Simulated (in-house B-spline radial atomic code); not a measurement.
# Cm⁵⁰⁺: ionisation energy by several methods

Aim: the ionisation energy of Cm⁵⁰⁺ by several methods, each as the difference of two self-consistent energies (Cm⁵⁰⁺ and the next ion, [Kr] 4d9).

Method: scalar-relativistic (X2C), several functionals, spin-polarised; spherical all-electron atom at the radial basis limit. Code: in-house B-spline radial atomic code version 1.

## Step 1: Starting point

```
element       : curium (Z = 96)
charge        : +50
electrons     : 46
configuration : [Kr] 4d10
nucleus       : Fermi, rms radius 5.815 fm
```

The outer shells:

[Kr] 4d10
```
[Kr] core
4d [↑↓][↑↓][↑↓][↑↓][↑↓]
```

Where spins are not typed, each open shell is filled with up spins first.

## Step 2: exchange-only LDA

Input settings:

```ini
Z = 96
electrons = 46.0
configuration = [Kr] 4d10
hamiltonian = x2c
method = lda,
spin_polarised = True
nucleus = fermi
rms_radius = 5.815319278795736
mass_number = 247
atomic_mass = 247.070352678
speed_of_light = 137.035999084
```

Main fields of the result record, rounded:

```text
{
  "status": "converged",
  "scf [iteration, energy, orbital gradient]": [
    [1, -29373.6572549, 10.9],
    [2, -29499.1860454, 1.58],
    [3, -29504.8154796, 0.619],
    [4, -29505.6730634, 0.24],
    [5, -29505.8153921, 0.0543],
    [6, -29505.8235058, 0.000516],
    [7, -29505.8235064, 1.17e-05],
    [8, -29505.8235064, 2.55e-07]
  ],
  "energy [hartree]": {"total": -29505.8235064, "kinetic": 37425.5588847, "nuclear": -72907.5464631, "coulomb": 6377.33486076, "xc": -401.170788873},
  "orbitals [hartree, bohr; up spins, the down spins are equal]": [
    ["name", "occ", "eps", "<r>", "<r^2>", "<1/r>", "r_max"],
    ["1s up", 1.0, -4792.2451, 0.011846, 0.00020462, 155.18, 0.0064163],
    ["2s up", 1.0, -982.72177, 0.052675, 0.0033642, 37.398, 0.044995],
    ["2p up", 3.0, -827.71646, 0.04974, 0.0030533, 26.256, 0.03815],
    ["3s up", 1.0, -316.6968, 0.13718, 0.021687, 13.188, 0.12821],
    ["3p up", 3.0, -273.67651, 0.14129, 0.023259, 10.282, 0.13098],
    ["3d up", 5.0, -236.17947, 0.12966, 0.019588, 9.2107, 0.10754],
    ["4s up", 1.0, -138.95219, 0.28168, 0.089599, 5.954, 0.27605],
    ["4p up", 3.0, -123.57886, 0.29738, 0.10041, 4.9272, 0.29161],
    ["4d up", 5.0, -108.93548, 0.29894, 0.10241, 4.464, 0.28922]
  ],
  "sum_r [bohr^k]": {"-1": 808.9874, "1": 8.183159, "2": 2.210046},
  "radius_at_0.001 [bohr]": 0.8582,
  "radius_enclosing [bohr]": {"0.5": 0.1424, "0.9": 0.3589, "0.99": 0.5064},
  "slater [hartree]": {
    "F0(4p up,4p up)": 3.0144,
    "F2(4p up,4p up)": 1.5528,
    "F0(4p up,4p down)": 3.0144,
    "F2(4p up,4p down)": 1.5528,
    "F0(4p up,4d up)": 3.0026,
    "F2(4p up,4d up)": 1.5239,
    "G1(4p up,4d up)": 1.8973,
    "G3(4p up,4d up)": 1.2139,
    "F0(4p up,4d down)": 3.0026,
    "F2(4p up,4d down)": 1.5239,
    "F0(4p down,4p down)": 3.0144,
    "F2(4p down,4p down)": 1.5528,
    "F0(4p down,4d up)": 3.0026,
    "F2(4p down,4d up)": 1.5239,
    "F0(4p down,4d down)": 3.0026,
    "F2(4p down,4d down)": 1.5239,
    "G1(4p down,4d down)": 1.8973,
    "G3(4p down,4d down)": 1.2139,
    "F0(4d up,4d up)": 3.0008,
    "F2(4d up,4d up)": 1.5188,
    "F4(4d up,4d up)": 1.034,
    "F0(4d up,4d down)": 3.0008,
    "F2(4d up,4d down)": 1.5188,
    "F4(4d up,4d down)": 1.034,
    "F0(4d down,4d down)": 3.0008,
    "F2(4d down,4d down)": 1.5188,
    "F4(4d down,4d down)": 1.034
  },
  "ionisation_energy [hartree]": 110.312206
}
```

It took 0.23 s on 1 thread, shared host.

The run also solves the next ion with the same method; the record keeps the difference, ionisation_energy. radius_at_0.001 is where the density falls to 0.001 electrons per bohr³.

Radial density 4πr²n(r) and radial functions P(r) = rR(r):

```tsv
r (bohr)	4πr²n	4p down	4d down
0.00107	50.41	0.0247	0.0001
0.00153	70.37	0.0403	0.0003
0.00220	94.97	0.0666	0.0008
0.00316	121.2	0.1102	0.0020
0.00454	143.1	0.1812	0.0050
0.00653	152.2	0.2935	0.0124
0.00938	143.1	0.4586	0.0306
0.0135	125.4	0.6765	0.0735
0.0194	128.1	0.8999	0.1684
0.0278	165.6	0.9974	0.3571
0.0400	191.7	0.7421	0.6848
0.0575	162.1	-0.0397	1.1064
0.0827	158.9	-1.0535	1.3476
0.119	173.2	-1.2590	0.8770
0.171	94.66	0.1478	-0.5276
0.245	84.27	1.9073	-1.9018
0.353	62.31	1.8909	-1.8402
0.507	8.801	0.6774	-0.7415
0.728	0.1462	0.0759	-0.1037
1.05	0.0001222	0.0017	-0.0032
```

On the record's full grid the radial density has clear maxima near r = 0.0065, 0.040, 0.099, 0.29 bohr.

X-ray form factor of the spherical density:

```tsv
sinθ/λ (1/Å)	f (electrons)
0	46.000
0.1	45.838
0.2	45.356
0.3	44.570
0.4	43.505
0.6	40.680
0.8	37.207
1	33.449
1.4	26.319
1.8	20.894
2.5	15.574
4	9.749
6	5.480
```

## Step 3: Hartree-Fock

Changes to the settings of step 2:

```diff
@@ -4,3 +4,3 @@
 hamiltonian = x2c
-method = lda,
+method = hf
 spin_polarised = True
```

Result record:

```text
{
  "status": "converged",
  "iterations": 8,
  "energy [hartree]": {"total": -29524.3044294, "kinetic": 37449.3211447, "nuclear": -72932.285229, "coulomb": 6378.51302753, "exact_exchange": -419.853372657},
  "orbitals [hartree, bohr; up spins, the down spins are equal]": [
    ["name", "occ", "eps", "<r>"],
    ["1s up", 1.0, -4831.5057, 0.01183],
    ["2s up", 1.0, -997.22724, 0.052601],
    ["2p up", 3.0, -839.26125, 0.049734],
    ["3s up", 1.0, -323.54233, 0.13681],
    ["3p up", 3.0, -279.14771, 0.14096],
    ["3d up", 5.0, -240.35245, 0.12934],
    ["4s up", 1.0, -142.20294, 0.28198],
    ["4p up", 3.0, -126.20438, 0.29729],
    ["4d up", 5.0, -110.54839, 0.29947]
  ],
  "sum_r [bohr^k]": {"-1": 809.2833, "1": 8.182443, "2": 2.209601},
  "ionisation_energy [hartree]": 110.484581
}
```

It took 0.3 s on 1 thread, shared host.

## Step 4: PBEsol, a GGA

Changes to the settings of step 3:

```diff
@@ -4,3 +4,3 @@
 hamiltonian = x2c
-method = hf
+method = pbesol
 spin_polarised = True
```

Result record:

```text
{
  "status": "converged",
  "iterations": 8,
  "energy [hartree]": {"total": -29522.1098646, "kinetic": 37455.1888753, "nuclear": -72938.1925216, "coulomb": 6378.47483235, "xc": -417.581050698},
  "orbitals [hartree, bohr; up spins, the down spins are equal]": [
    ["name", "occ", "eps", "<r>"],
    ["1s up", 1.0, -4794.8345, 0.011839],
    ["2s up", 1.0, -983.29432, 0.052652],
    ["2p up", 3.0, -827.90862, 0.049735],
    ["3s up", 1.0, -316.93938, 0.1371],
    ["3p up", 3.0, -273.80953, 0.14124],
    ["3d up", 5.0, -236.29475, 0.12963],
    ["4s up", 1.0, -139.12998, 0.28161],
    ["4p up", 3.0, -123.72573, 0.2973],
    ["4d up", 5.0, -109.0574, 0.29889]
  ],
  "sum_r [bohr^k]": {"-1": 809.3927, "1": 8.181306, "2": 2.208782},
  "ionisation_energy [hartree]": 110.433767
}
```

Run time: 0.2 s. Hardware: 1 thread, shared host.

## Step 5: The ladder

| method | rung | total energy (hartree) | ΔSCF (eV) | −ε highest (eV) | ΔSCF less tabulated (eV) |
| --- | --- | --- | --- | --- | --- |
| exchange-only LDA | LDA | -29505.8235 | 3001.75 | 2964.29 (4d up) | +25.75 |
| PBEsol | GGA | -29522.1099 | 3005.06 | 2967.60 (4d up) | +29.06 |
| Hartree-Fock | Hartree-Fock | -29524.3044 | 3006.44 | 3008.17 (4d up) | +30.44 |

**Reading.** The tabulated ionisation energy is 2976 ± 4 eV (tabulated theoretical; NIST Atomic Spectra Database). exchange-only LDA comes nearest (+25.75 eV) and Hartree-Fock is farthest (+30.44 eV, 1.0 %). All methods miss on the same side by much the same amount, which points to something that they share. Relativistic terms that these runs lack can be as large as the gaps between close methods, so the nearest may be so by luck. Spin-orbit coupling is left out. Open shells are averaged (over orientations, and over spins where the run is restricted), while tables refer to the lowest levels.

Members of this set that are not shown: 1 did not converge; 3 used exact exchange with fractional occupations of an open shell, which is unsound here.

Cost against accuracy (CPU time on one thread of a shared host; * marks runs that also wrote radial tables):

| method | CPU time | miss (eV) |
| --- | --- | --- |
| PBEsol | 0.2 s | +29.06 |
| exchange-only LDA* | 0.23 s | +25.75 |
| Hartree-Fock | 0.3 s | +30.44 |
